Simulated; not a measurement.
# C₅H₁₆BNSi: a spread of methods and bases, part 2 of 2

Gaussian basis; the settings change from run to run.

## (8) wB97X-V/STO-3G

This run has atoms shaken by 0.03 Å.

Contents of in.yaml:

```yaml
crystal:
  periodic: [false, false, false]
  atoms:
    - {symbol: B, position_ang: [1.171987, -0.597222, 1.739132]}
    - {symbol: N, position_ang: [0.456287, -0.170298, 0.691599]}
    - {symbol: C, position_ang: [-0.111158, -1.080581, -0.339881]}
    - {symbol: C, position_ang: [0.966481, -1.883608, -1.062932]}
    - {symbol: C, position_ang: [-1.159992, -2.002943, 0.359305]}
    - {symbol: Si, position_ang: [0.115985, 1.576359, 0.380598]}
    - {symbol: C, position_ang: [0.901946, 2.099009, -1.223548]}
    - {symbol: C, position_ang: [-1.749528, 1.845168, 0.354627]}
    - {symbol: H, position_ang: [1.546112, 0.203209, 2.529078]}
    - {symbol: H, position_ang: [1.352444, -1.743074, 1.929825]}
    - {symbol: H, position_ang: [-0.610889, -0.486036, -1.066425]}
    - {symbol: H, position_ang: [1.565095, -2.447840, -0.330893]}
    - {symbol: H, position_ang: [1.700357, -1.213949, -1.547948]}
    - {symbol: H, position_ang: [0.550282, -2.510608, -1.797173]}
    - {symbol: H, position_ang: [-1.599273, -2.628797, -0.430389]}
    - {symbol: H, position_ang: [-1.960935, -1.412806, 0.804955]}
    - {symbol: H, position_ang: [-0.723081, -2.631760, 0.994204]}
    - {symbol: H, position_ang: [0.773198, 2.338774, 1.475231]}
    - {symbol: H, position_ang: [0.761330, 3.083354, -1.416983]}
    - {symbol: H, position_ang: [0.401582, 1.551751, -2.034176]}
    - {symbol: H, position_ang: [1.998868, 1.984648, -1.271749]}
    - {symbol: H, position_ang: [-2.188514, 1.382487, -0.384660]}
    - {symbol: H, position_ang: [-2.135785, 1.660673, 1.370857]}
    - {symbol: H, position_ang: [-1.947379, 2.969920, 0.190798]}
basis:
  gaussian: {orbitals: STO-3G}
hamiltonian: {xc: {name: wB97X-V}}
output: {forces: true}
```

Started as:

```
$ dft run in.yaml --threads 4 --pin off --events-out ev --progress --plain --max-ram 66560MiB --backend cpu
```

Standard output:

```text
Functional definition: wB97X-V
  name "wB97X-V"
  cite "Mardirossian & Head-Gordon, Phys. Chem. Chem. Phys. 16, 9904 (2014) doi:10.1039/C3CP54374A"
  cite "Becke, J. Chem. Phys. 107, 8554 (1997) doi:10.1063/1.475007"
  cite "Vydrov & Van Voorhis, J. Chem. Phys. 133, 244103 (2010) doi:10.1063/1.3521275"
  parameter omega = 0.3/bohr
  parameter cx = 0.167
  parameter cx1 = 0.603
  parameter cx2 = 1.194
  parameter css0 = 0.556
  parameter css1 = -0.257
  parameter cos0 = 1.219
  parameter cos1 = -1.850
  parameter b = 6.0
  parameter c = 0.01
  exchange = spin_sum(e_x_unif_sr(omega)*poly(b97_u_x, 1 - cx, cx1, cx2)) + cx*exact_x_sr(omega) + exact_x_lr(omega)
  correlation = spin_sum(e_c_pw_same_spin*poly(b97_u_same, css0, css1))
      + integral(e_c_pw_opposite_spin*poly(b97_u_opposite, cos0, cos1)) + vv10(b, c)
818 factors; integrals over basis functions are off by at most 3.9e-5 eV
338 factors; integrals over basis functions are off by at most 2.0e-6 eV
mean field evaluation 1: about -15305.5099 eV, gradient 1.9e1 eV
mean field evaluation 2: about -15306.6459 eV, gradient 1.0e1 eV
mean field evaluation 4: about -15306.9164 eV, gradient 8.1e-1 eV
mean field evaluation 8: about -15306.7828 eV, gradient 5.9e-3 eV
mean field -15306.78275034 eV, -562.5138907651 hartree, gradient 1.4e-5 eV, S^2 0.000000; 0 other end points of the search recorded, 0 dependent functions left out
the calculation of the forces begins
reference -15306.78274863 eV, -562.5138907020 hartree; 36, 36 occupied and 24, 24 virtual orbitals, 818 factors
Total energy: -15306.78274863 eV, -562.5138907020 hartree
Atom 0 at     1.171987    -0.597222     1.739132 Å, force     1.188493    -0.698297     2.582992 eV/Å
Atom 1 at     0.456287    -0.170298     0.691599 Å, force    -0.887365     2.381783    -1.964717 eV/Å
Atom 2 at    -0.111158    -1.080581    -0.339881 Å, force    -0.214936    -1.220103     1.690931 eV/Å
Atom 3 at     0.966481    -1.883608    -1.062932 Å, force     2.334417     1.179241     1.319141 eV/Å
Atom 4 at    -1.159992    -2.002943     0.359305 Å, force    -2.256640     2.818070    -5.080139 eV/Å
Atom 5 at     0.115985     1.576359     0.380598 Å, force     0.790289     0.356144     1.277249 eV/Å
Atom 6 at     0.901946     2.099009    -1.223548 Å, force     0.594469    -3.783441     0.237701 eV/Å
Atom 7 at    -1.749528     1.845168     0.354627 Å, force     3.659021     6.148769     5.166571 eV/Å
Atom 8 at     1.546112     0.203209     2.529078 Å, force     0.033922    -0.350401    -0.297291 eV/Å
Atom 9 at     1.352444    -1.743074     1.929825 Å, force     0.119789     0.135204    -0.077775 eV/Å
Atom 10 at    -0.610889    -0.486036    -1.066425 Å, force    -1.050443     1.013890    -1.260493 eV/Å
Atom 11 at     1.565095    -2.447840    -0.330893 Å, force    -0.374757    -0.316948    -0.146298 eV/Å
Atom 12 at     1.700357    -1.213949    -1.547948 Å, force    -0.417549     0.042712    -0.048269 eV/Å
Atom 13 at     0.550282    -2.510608    -1.797173 Å, force    -0.852896    -1.456529    -1.384248 eV/Å
Atom 14 at    -1.599273    -2.628797    -0.430389 Å, force    -0.263339     0.029185     0.047447 eV/Å
Atom 15 at    -1.960935    -1.412806     0.804955 Å, force    -0.028525     0.094682     0.370452 eV/Å
Atom 16 at    -0.723081    -2.631760     0.994204 Å, force     2.483612    -3.150413     3.993338 eV/Å
Atom 17 at     0.773198     2.338774     1.475231 Å, force    -0.710123    -0.599972    -0.716711 eV/Å
Atom 18 at     0.761330     3.083354    -1.416983 Å, force    -0.996891     4.209505    -0.574699 eV/Å
Atom 19 at     0.401582     1.551751    -2.034176 Å, force     0.556408    -0.025751    -0.126060 eV/Å
Atom 20 at     1.998868     1.984648    -1.271749 Å, force    -0.490843    -0.625493     0.098694 eV/Å
Atom 21 at    -2.188514     1.382487    -0.384660 Å, force    -3.379530    -3.669856    -4.617893 eV/Å
Atom 22 at    -2.135785     1.660673     1.370857 Å, force    -0.317054    -0.544514    -0.676142 eV/Å
Atom 23 at    -1.947379     2.969920     0.190798 Å, force     0.480470    -1.967467     0.186216 eV/Å
Dipole moment:    -0.294113     0.238366    -0.447386 e Å
```

Run time: 5.5 s. Hardware: 4 threads of AMD EPYC 7R13, shared host; peak memory 0.31 GiB.

Largest force 8.825 eV/Å, dipole 2.82 D.

## (9) wB97/cc-pVTZ-DK

This run has a point charge of 1.00 e beside it.

Contents of in.yaml:

```yaml
crystal:
  periodic: [false, false, false]
  atoms:
    - {symbol: B, position_ang: [1.157181, -0.588884, 1.777280]}
    - {symbol: N, position_ang: [0.430126, -0.136144, 0.676647]}
    - {symbol: C, position_ang: [-0.134066, -1.067819, -0.320590]}
    - {symbol: C, position_ang: [0.961189, -1.839615, -1.036967]}
    - {symbol: C, position_ang: [-1.166739, -1.988985, 0.306769]}
    - {symbol: Si, position_ang: [0.130188, 1.571326, 0.387508]}
    - {symbol: C, position_ang: [0.884847, 2.084318, -1.244021]}
    - {symbol: C, position_ang: [-1.709373, 1.903943, 0.376982]}
    - {symbol: H, position_ang: [1.593075, 0.210114, 2.555792]}
    - {symbol: H, position_ang: [1.346441, -1.761628, 1.946572]}
    - {symbol: H, position_ang: [-0.652970, -0.462071, -1.075073]}
    - {symbol: H, position_ang: [1.506225, -2.471698, -0.332633]}
    - {symbol: H, position_ang: [1.673862, -1.157219, -1.504842]}
    - {symbol: H, position_ang: [0.535729, -2.480083, -1.813407]}
    - {symbol: H, position_ang: [-1.620603, -2.631468, -0.451715]}
    - {symbol: H, position_ang: [-1.958650, -1.412232, 0.789150]}
    - {symbol: H, position_ang: [-0.701285, -2.626661, 1.061380]}
    - {symbol: H, position_ang: [0.772197, 2.317644, 1.498399]}
    - {symbol: H, position_ang: [0.705282, 3.147019, -1.428833]}
    - {symbol: H, position_ang: [0.459745, 1.527404, -2.083281]}
    - {symbol: H, position_ang: [1.965000, 1.920678, -1.240590]}
    - {symbol: H, position_ang: [-2.220928, 1.345987, -0.411793]}
    - {symbol: H, position_ang: [-2.159398, 1.628959, 1.333730]}
    - {symbol: H, position_ang: [-1.902076, 2.966814, 0.206834]}
basis:
  gaussian: {orbitals: cc-pVTZ-DK, point_charges: [{charge: 1.00, position_ang: [6.326, 0.529, 0.173]}]}
hamiltonian: {xc: {name: wB97}}
output: {forces: true}
```

Started as:

```
$ dft run in.yaml --threads 4 --pin off --events-out ev --progress --plain --max-ram 66560MiB --backend cuda --devices 0, --max-vram 37GiB
```

Standard output, shortened:

```text
Functional definition: wB97
  name "wB97"
  cite "Chai & Head-Gordon, J. Chem. Phys. 128, 084106 (2008) doi:10.1063/1.2834918"
  cite "Becke, J. Chem. Phys. 107, 8554 (1997) doi:10.1063/1.475007"
[...]
  # The coefficients of nought are those of the uniform gas.
[...]
      + integral(e_c_pw_opposite_spin*poly(b97_u_opposite, 1, cos1, cos2, cos3, cos4))
2445 factors; their error is unknown
841 factors; integrals over basis functions are off by at most 2.6e-5 eV
[...]
mean field -15513.47962540 eV, -570.1098608193 hartree, gradient 4.7e-5 eV, S^2 0.000000; 0 other end points of the search recorded, 0 dependent functions left out
[...]
reference -15513.47961045 eV, -570.1098602698 hartree; 36, 36 occupied and 432, 432 virtual orbitals, 2445 factors
Total energy: -15513.47961045 eV, -570.1098602698 hartree
Relativity: scalar
[...]
Atom 14 at    -1.620603    -2.631468    -0.451715 Å, force     0.004957     0.015695     0.023237 eV/Å
Atom 15 at    -1.958650    -1.412232     0.789150 Å, force     0.003521     0.001952    -0.007591 eV/Å
Atom 16 at    -0.701285    -2.626661     1.061380 Å, force    -0.008031    -0.014101     0.004268 eV/Å
Atom 17 at     0.772197     2.317644     1.498399 Å, force     0.081786    -0.003827    -0.001488 eV/Å
Atom 18 at     0.705282     3.147019    -1.428833 Å, force     0.015299    -0.038182    -0.004772 eV/Å
Atom 19 at     0.459745     1.527404    -2.083281 Å, force     0.018633     0.008523     0.013383 eV/Å
Atom 20 at     1.965000     1.920678    -1.240590 Å, force     0.030429     0.011279    -0.049073 eV/Å
Atom 21 at    -2.220928     1.345987    -0.411793 Å, force     0.002802     0.007871     0.013550 eV/Å
Atom 22 at    -2.159398     1.628959     1.333730 Å, force     0.005806     0.012302    -0.026982 eV/Å
Atom 23 at    -1.902076     2.966814     0.206834 Å, force    -0.013151    -0.036108     0.007906 eV/Å
Dipole moment:    -0.571083     0.023395    -0.393315 e Å
```

Wall time 5.5 s (1 × H100 (card shared with other runs) with 4 threads of AMD EPYC 7R13, shared host); peak host memory 1.2 GiB.

Largest force 0.496 eV/Å, dipole 3.33 D.

## (10) PBE0/x2c-TZVPPall

This run has unrestricted orbitals, D4 dispersion, the search for lower states set to light.

in.yaml, as its differences from that of step 9:

```diff
@@ -28,4 +28,5 @@
 basis:
-  gaussian: {orbitals: cc-pVTZ-DK, point_charges: [{charge: 1.00, position_ang: [6.326, 0.529, 0.173]}]}
-hamiltonian: {xc: {name: wB97}}
-output: {forces: true}
+  gaussian: {orbitals: x2c-TZVPPall}
+magnetization: {spin_polarized: true, initial_magnetization: 0}
+hamiltonian: {xc: {name: PBE0}, dispersion: d4}
+scf: {lower_state_search: light}
```

The command is unchanged.

Standard output:

```text
Functional definition: PBE0
  name "PBE0"
  cite "Adamo & Barone, J. Chem. Phys. 110, 6158 (1999) doi:10.1063/1.478522"
  cite "Perdew, Burke & Ernzerhof, Phys. Rev. Lett. 77, 3865 (1996) doi:10.1103/PhysRevLett.77.3865"
  parent pbe
  parameter a = 0.25
  parameter kappa = 0.804
  parameter beta = 0.06672455060314922
  exchange = (1 - a)*pbe_x(kappa = kappa, mu = beta*pi^2/3) + a*exact_x
  correlation = pbe_c(beta = beta)
2471 factors; their error is unknown
mean field evaluation 1: about -15482.7111 eV, gradient 6.6e1 eV
mean field evaluation 2: about -15468.7779 eV, gradient 8.3e1 eV
mean field evaluation 4: about -15502.0718 eV, gradient 4.4e0 eV
mean field evaluation 8: about -15502.1483 eV, gradient 7.4e-2 eV
mean field evaluation 16: about -15502.1380 eV, gradient 3.6e-4 eV
mean field -15502.13804251 eV, -569.6930653356 hartree, gradient 1.6e-5 eV, S^2 0.000000; 0 other end points of the search recorded, 0 dependent functions left out
reference -15502.13808862 eV, -569.6930670300 hartree; 36, 36 occupied and 447, 447 virtual orbitals, 2471 factors
Total energy: -15502.68431928 eV, -569.7131406368 hartree
Relativity: scalar
```

Run time: 4.6 s. Hardware: 1 × H100 (card shared with other runs) with 4 threads of AMD EPYC 7R13, shared host; peak host memory 1.1 GiB.

⟨S²⟩ 0.000.

## (11) The runs in one table

```
                level  charge  multiplicity               geometry  functions  energy (eV)   time
     B2PLYP/def2-TZVP       0             1                 shaken        350   -15483.542  6.5 s
rPW86-PBE/aug-cc-pVDZ       0             1  relaxed, point charge        332   -15518.290  3.4 s
        r2SCANh/6-31G       0             1                relaxed        108   -15500.533  3.3 s
         BLYP/cc-pVTZ       0             1                relaxed        468   -15491.814  4.7 s
        wB97M-V/6-31G       0             3                relaxed        108   -15477.886   22 s
  B2GP-PLYP/def2-SVPD       0             1                 scaled        292   -15463.466  4.9 s
       wB97X-V/STO-3G       0             1                 shaken         60   -15306.783  5.5 s
      wB97/cc-pVTZ-DK       0             1  relaxed, point charge        468   -15513.480  5.5 s
    PBE0/x2c-TZVPPall       0             1                relaxed        483   -15502.684  4.6 s
```

## (12) Outcome

What follows sums up all 2 parts.

| quantity | value |
| --- | --- |
| runs | 9 |
| quickest | r2SCANh/6-31G, 3.3 s |
| slowest | wB97M-V/6-31G, 22 s |
| spread of total energies, same state and geometry | 10.9 eV |

**Reading.** Run time spans a factor of 6, from r2SCANh/6-31G to wB97M-V/6-31G. The jobs differ in tasks and options as well as level. Total energies at one charge and spin differ by 11 eV between levels, so only differences within one level mean anything. Some of these runs are scalar-relativistic and others not, which shifts the totals of all-electron atoms past neon by several eV an atom and more; core potentials, where a basis has them, take the core out of the total altogether. At the PBE0-D4/def2-TZVP geometry and in the same state, the sound runs without point charges leave forces up to 0.49 eV/Å (BLYP/cc-pVTZ), against 8.8 eV/Å where the atoms were moved.
